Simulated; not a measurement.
Input of a run:

Contents of input.yaml:

```yaml
crystal:
  lattice:
    - [3.9591, 0.0, 0.0]
    - [0.0, 4.0315, 0.0]
    - [0.0, 0.0, 21.0472]
  atoms:
    - { symbol: Al, position: [0.5, 0.0, 0.3563419362] }
    - { symbol: Al, position: [0.0, 0.5, 0.3563419362] }
    - { symbol: Ti, position: [0.0, 0.0, 0.4419621422] }
    - { symbol: Al, position: [0.5, 0.5, 0.4574772131] }
    - { symbol: Al, position: [0.0, 0.5, 0.5425227869] }
    - { symbol: Ti, position: [0.5, 0.0, 0.5580378578] }
    - { symbol: Al, position: [0.0, 0.0, 0.6436580638] }
    - { symbol: Al, position: [0.5, 0.5, 0.6436580638] }
hamiltonian:
  xc: pbe
  pseudopotentials: { kind: paw }
kpoints:
  mp_grid: { grid: [7, 7, 1] }
scf:
  occupations: { method: fermi_dirac, width: 0.05 }
output:
  forces: true
  eigenvalues: true
efield:
  axis: 3
  dipole_correction: true
  ramp_width: 0.04
```

Potentials or basis: built-in PAW.

The run is started by

```sh
$ dft run input.yaml --threads 4 --pin off --max-ram 11264MiB --backend cpu --events-out ev --progress --plain --runs-dir out
```

**Question.** What does it give for the work function of the lower face?

**Answer.** 4.22 eV.

**Question.** Estimate the band gap on the k mesh.

**Answer.** None (metal or under the smearing width).

**Question.** Predict the dipole across the slab.

**Answer.** 0.000 e·Å.

**Question.** Estimate the largest force.

**Answer.** 0.885 eV/Å.

Forces in eV/Å, atoms in the order of the input:
```
Al   0.000  0.000 -0.250
Al   0.000  0.000 -0.186
Ti   0.000  0.000  0.885
Al   0.000  0.000 -0.300
Al   0.000  0.000  0.300
Ti   0.000  0.000 -0.885
Al   0.000  0.000  0.250
Al   0.000  0.000  0.186
```

Time and hardware: the PBE single point behind this (8 atoms in its input) took 4.4 s (wall time) on 4 threads of Intel Xeon Platinum 8375C (Ice Lake), with a peak memory of 0.66 GiB. The host was shared with other jobs. The program was a development build.
